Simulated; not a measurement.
# Al3Pd2: one candidate of a structure search, part 2 of 2

The task: take a trial cell of Al3Pd2 to zero force and stress.

DFT PBE, scalar-relativistic, plane waves, PAW. The steps go on from the part before.

### Step 4. Spin check on a coarse mesh

Contents of input.yaml:

```yaml
crystal:
  lattice:
    - [3.2047153995, 0.0, 0.0]
    - [0.0, 3.2047153995, 0.0]
    - [0.0, 0.0, 8.0937469952]
  atoms:
    - { symbol: Al, position: [0.0, 0.0, 0.0] }
    - { symbol: Al, position: [0.5, 0.0, 0.6049322219] }
    - { symbol: Al, position: [0.0, 0.5, 0.3950677781] }
    - { symbol: Pd, position: [0.5, 0.0, 0.2521965197], spin: 1.0 }
    - { symbol: Pd, position: [0.0, 0.5, 0.7478034803], spin: 1.0 }
basis:
  ecutwfc: 420
kpoints:
  mp_grid: { grid: [6, 6, 2] }
hamiltonian:
  xc: pbe
scf:
  occupations: { method: gaussian, width: 0.1 }
  lower_state_search: "off"
output:
  forces: true
  stress: true
  eigenvalues: true
  populations: true
magnetization:
  spin_polarized: true
```

Launch:

```console
dft run input.yaml --threads 1 --pin off --max-ram 2560MiB --backend cpu --events-out ev --progress --plain --runs-dir out
```

The program printed, cut to the lines that bear on the results:

```text
[...]
SCF converged after 14 iterations
Magnetization: -0.0000 μB (22.5000 up, 22.5000 down)
Absolute magnetization: 0.0000 μB (∫|ρ↑−ρ↓|, with the PAW one-centre terms)
Spin contamination: 0.0000 ħ² per cell (⟨S²⟩ above its minimum at these occupations)
Per-site moments (μB) at R_I (Å): [(-7.932903206145471e-7, 1.070444109017491), (-3.862081094866177e-7, 1.0494277003993264), (-3.8620810923057215e-7, 1.0494277003993264), (-1.3748161442186805e-6, 1.0494277003993264), (-1.3748161445161434e-6, 1.0494277003993264)]
Free energy (F): -15560.943844 eV
[...]
E sigma→0 (E₀):  -15560.933968 eV
Entropy (-TS):   -0.019753 eV (-3.951 meV/atom)
Fermi energy:    11.732142 eV
[...]
--- Forces (eV/Å), atoms counted from 1 ---
  atom   1  Al    -0.00000000     0.00000000     0.00000000
  atom   2  Al     0.00000000     0.00000000     0.04590367
  atom   3  Al     0.00000000     0.00000000    -0.04590367
  atom   4  Pd     0.00000000     0.00000000    -0.03141732
  atom   5  Pd    -0.00000000     0.00000000     0.03141732
[...]
--- Stress (GPa, compression-positive) ---
        0.934762       0.000000      -0.000000
        0.000000       0.934762       0.000000
       -0.000000       0.000000      -1.277533
  P = ⅓ Tr σ = 0.1973 GPa (1.973 kbar)
--- Band table (eV; the first three rows and the last of 40) ---
[...]
--- Löwdin populations: 5 sites ---
  site symbol       q [e]    m [muB]
     0     Al      3.3645    -0.0000
     1     Al      3.3139    -0.0000
     2     Al      3.3139    -0.0000
     3     Pd     17.3398    -0.0000
     4     Pd     17.3398    -0.0000
  spilling = 0.007290 (of n_electrons = 45.000000)
```

Wall time 26 s (1 thread of Intel Xeon at 2.50GHz (Skylake/Cascade Lake), shared host); peak memory 0.37 GiB.

Site by site:

```
atom  Löwdin electrons
 Al1              3.36
 Al2              3.31
 Al3              3.31
 Pd4             17.34
 Pd5             17.34
```

The Löwdin counts miss 0.33 of the 45 electrons, which the atomic orbitals do not span, so they are no charges.

The same cell is solved with trial moments on Pd. The largest site moment that stays is 0.00 μB and the cell's total 0.00 μB. The workflow keeps spin only above 0.25 μB on a site, so the next run goes without spin.

### Step 5. Full relaxation

The end of the coarse run is made exact in the group found at a tolerance of 0.06 Å and reduced to its primitive cell.

Contents of input.yaml:

```yaml
crystal:
  lattice:
    - [3.2047153995, 0.0, 0.0]
    - [0.0, 3.2047153995, 0.0]
    - [0.0, 0.0, 8.0937469952]
  atoms:
    - { symbol: Al, position: [0.0, 0.0, 0.0] }
    - { symbol: Al, position: [0.5, 0.0, 0.6049322219] }
    - { symbol: Al, position: [0.0, 0.5, 0.3950677781] }
    - { symbol: Pd, position: [0.5, 0.0, 0.2521965197] }
    - { symbol: Pd, position: [0.0, 0.5, 0.7478034803] }
basis:
  ecutwfc: 420
kpoints:
  mp_grid: { grid: [12, 12, 6] }
hamiltonian:
  xc: pbe
scf:
  occupations: { method: gaussian, width: 0.1 }
output:
  forces: true
  stress: true
  eigenvalues: true
relax:
  adjacent_minimum: "off"
  f_tol: 0.01
  max_steps: 80
  cell: { stress_tol: 0.05 }
```

Launch:

```console
dft run input.yaml --threads 1 --pin off --max-ram 2560MiB --backend cpu --events-out ev --progress --plain --runs-dir out
```

The program printed, cut to the lines that bear on the results:

```text
Warning: RAYON_NUM_THREADS=1 ignored (pool sized by the plan → 1); use --threads N
[...]
[... 4 set-up lines as earlier in the session ...]
[...]
Crystal: 5 atoms, lattice volume = 83.124 Å³
Basis set: ecut = 420 eV, 1635 PW (Γ), exchange–correlation on 48×48×120 points (8 copies of the dense FFT grid, shifted against one another)
Bands: 28, of which v1, the nominal top of the filled ones, is band 23 counted from 1 (22 counted from 0)
[... 1 set-up line as earlier in the session ...]
Space group: P-4m2 (ITA 115), of the structure as read, at distance tolerance 4.4e-5 Å
k-points: 112 of 864 (time reversal used)
[...]
       -0.010690       0.000000       0.000000
        0.000000      -0.010690       0.000000
        0.000000       0.000000      -0.015402
  P = ⅓ Tr σ = -0.0123 GPa (-0.123 kbar)
--- Band table (eV; the first three rows and the last of 112) ---
[... band rows left out ...]
[...]
--- Relaxed structure (3 steps of the walk, 3 accepted, 1 SCFs on fresh bases) ---
  F+E_penalty+E_count = -15560.90539680 eV   max|allowed force component| = 7.059e-4 eV/Å   (the final SCF, on the basis selected at the relaxed cell)
  cell:  # Å, volume = 83.1144 Å³
    - [3.203274225766307, 0.0, -4.560895819857179e-33]
    - [1.767789077464023e-35, 3.203274225766307, 0.0]
    - [-1.1518881471705327e-32, 0.0, 8.10005910510547]
  atoms:
    - { symbol: Al, position: [1.0772343234761933e-33, 0.0, -1.3177747429038154e-82] }
    - { symbol: Al, position: [0.5, 0.0, 0.6049130474822907] }
    - { symbol: Al, position: [-2.4113822722165836e-34, 0.5, 0.3950869525177095] }
    - { symbol: Pd, position: [0.5, 0.0, 0.25320156777112335] }
    - { symbol: Pd, position: [1.0441811085299232e-34, 0.5, 0.7467984322288769] }
```

Run time: 2.6 min. Hardware: 1 thread of Intel Xeon at 2.50GHz (Skylake/Cascade Lake), shared host; peak memory 0.49 GiB.

The steps of the relaxation:

| step | energy from step 1 (eV/cell) | largest force component (eV/Å) | pressure (GPa) | volume (Å³) |
| --- | --- | --- | --- | --- |
| 1 | 0.0000 | 0.0713 | -0.10 | 83.12 |
| 2 | -0.0006 | 0.0184 | 0.00 | 83.09 |
| 3 | -0.0006 | 0.0008 | -0.01 | 83.11 |
| 4 | -0.0006 | 0.0007 | -0.01 | 83.11 |

Step 1 is the start. Step 4 repeats the geometry before it on a plane-wave basis chosen anew for that cell, so its energy need not be comparable with the rows above.

|  | before | after | change |
| --- | --- | --- | --- |
| a (Å) | 3.205 | 3.203 | 0.0 % |
| b (Å) | 3.205 | 3.203 | 0.0 % |
| c (Å) | 8.094 | 8.100 | +0.1 % |
| volume (Å³/atom) | 16.62 | 16.62 | 0.0 % |
| shortest distance (Å) | 2.544 | 2.540 | -0.2 % |
| space group (0.01 Å) | P-4m2 | P-4m2 | same |

Forces and stress were held to the start's 8 operations: a distortion of lower symmetry was not tested.

### Step 6. Changed: hubbard.sites [{species: Pd, l: d, u_eff: 5.0}], hubbard.double_counting fll, occupations.method cold, occupations.width 0.2

Contents of input.yaml:

```yaml
crystal:
  lattice:
    - [3.2032742258, 0.0, 0.0]
    - [0.0, 3.2032742258, 0.0]
    - [0.0, 0.0, 8.1000591051]
  atoms:
    - { symbol: Al, position: [0.0, 0.0, 0.0] }
    - { symbol: Al, position: [0.5, 0.0, 0.6049130475] }
    - { symbol: Al, position: [0.0, 0.5, 0.3950869525] }
    - { symbol: Pd, position: [0.5, 0.0, 0.2532015678] }
    - { symbol: Pd, position: [0.0, 0.5, 0.7467984322] }
basis:
  ecutwfc: 420
kpoints:
  mp_grid: { grid: [12, 12, 6] }
hamiltonian:
  xc: pbe
  hubbard: { sites: [{ species: Pd, l: d, u_eff: 5.0 }], double_counting: fll }
scf:
  occupations: { method: cold, width: 0.2 }
output:
  forces: true
  eigenvalues: true
  stress: true
```

Launch:

```console
dft run input.yaml --threads 1 --pin off --max-ram 2560MiB --backend cpu --events-out ev --progress --plain --runs-dir out
```

The program printed, cut to the lines that bear on the results:

```text
Warning: RAYON_NUM_THREADS=1 ignored (pool sized by the plan → 1); use --threads N
Al: projections on atomic orbitals take those of the free atom [Ne] 3s2 3p1, of charge +0.00 (hamiltonian.pseudopotentials.projection_atoms); the dataset's partial waves leave at most 3.3e-8 of an orbital's norm unspanned inside its sphere
Pd: projections on atomic orbitals take those of the free atom [Ar 3d10] 4s2 4p6 4d10, of charge +0.00 (hamiltonian.pseudopotentials.projection_atoms); the dataset's partial waves leave at most 1.0e-5 of an orbital's norm unspanned inside its sphere
[...]
[... 4 set-up lines as earlier in the session ...]
[...]
Crystal: 5 atoms, lattice volume = 83.114 Å³
[...]
Stability not checked: this state was not tested for a lower state beside it, because cold or Methfessel-Paxton smearing, or corrected tetrahedra, fill the levels in a way that the test cannot read (fill_not_monotonic; see scf.lower_state_search)
Free energy (F): -15558.169240 eV
[...]
E sigma→0 (E₀):  -15558.167967 eV
Entropy (-TS):   -0.003817 eV (-0.763 meV/atom)
Fermi energy:    11.505729 eV
[...]
--- Forces (eV/Å), atoms counted from 1 ---
  atom   1  Al     0.00000000     0.00000000     0.00000000
  atom   2  Al     0.00000000     0.00000000     0.08933633
  atom   3  Al     0.00000000     0.00000000    -0.08933633
  atom   4  Pd    -0.00000000     0.00000000    -0.07781077
  atom   5  Pd     0.00000000     0.00000000     0.07781077
[...]
--- Stress (GPa, compression-positive) ---
        0.621430       0.000000       0.000000
        0.000000       0.621430       0.000000
        0.000000       0.000000       0.480654
  P = ⅓ Tr σ = 0.5745 GPa (5.745 kbar)
--- Band table (eV; the first three rows and the last of 112) ---
[... band rows left out ...]
[...]
Occupation matrices written to <dir>
```

Wall time 56 s (1 thread of Intel Xeon at 2.50GHz (Skylake/Cascade Lake), shared host); peak memory 0.58 GiB.

```
    run     ending                                                           energy change  pressure (GPa)  gap (eV)  force (eV/Å)  cycles     time
 step 5  converged                                                                       0             0.0      0.00          0.00       -  2.6 min
variant  converged  +546.4 meV/atom (σ→0) (Hubbard term changed: no physical gain or loss)             0.6      0.00          0.09       8     56 s
```

Changing the Hubbard U, double counting of the Hubbard term and smearing moves the energy by +546.4 meV/atom (σ→0 values), and the pressure goes from 0.0 to 0.6 GPa and the largest force goes from 0.00 to 0.09 eV/Å. The U term adds an energy of its own, so the shift says nothing about which run is better.

### Step 7. Results

This closing draws on all 2 parts. Changes of volume or cell count from the first structure of part 1.

| quantity | value |
| --- | --- |
| symmetry at the end (tolerance 0.05 Å) | space group P-4m2 (No. 115) |
| conventional cell | a = 3.203 Å, b = 3.203 Å, c = 8.100 Å, α = 90.00°, β = 90.00°, γ = 90.00° |
| volume | 16.62 Å³/atom |
| energy over the elements | -0.54 eV/atom |
| gap on the mesh | none (metal) |

What this shows: The space group P-4m2 (No. 115) is kept, and the volume per atom grows by 26.1 % from the first guess. A negative formation energy is needed for stability but isn't enough; other structures and compounds were not set against it here. No finished test with a distortion of lower symmetry is shown, so the end may be a saddle point. Other magnetic orders were not searched.
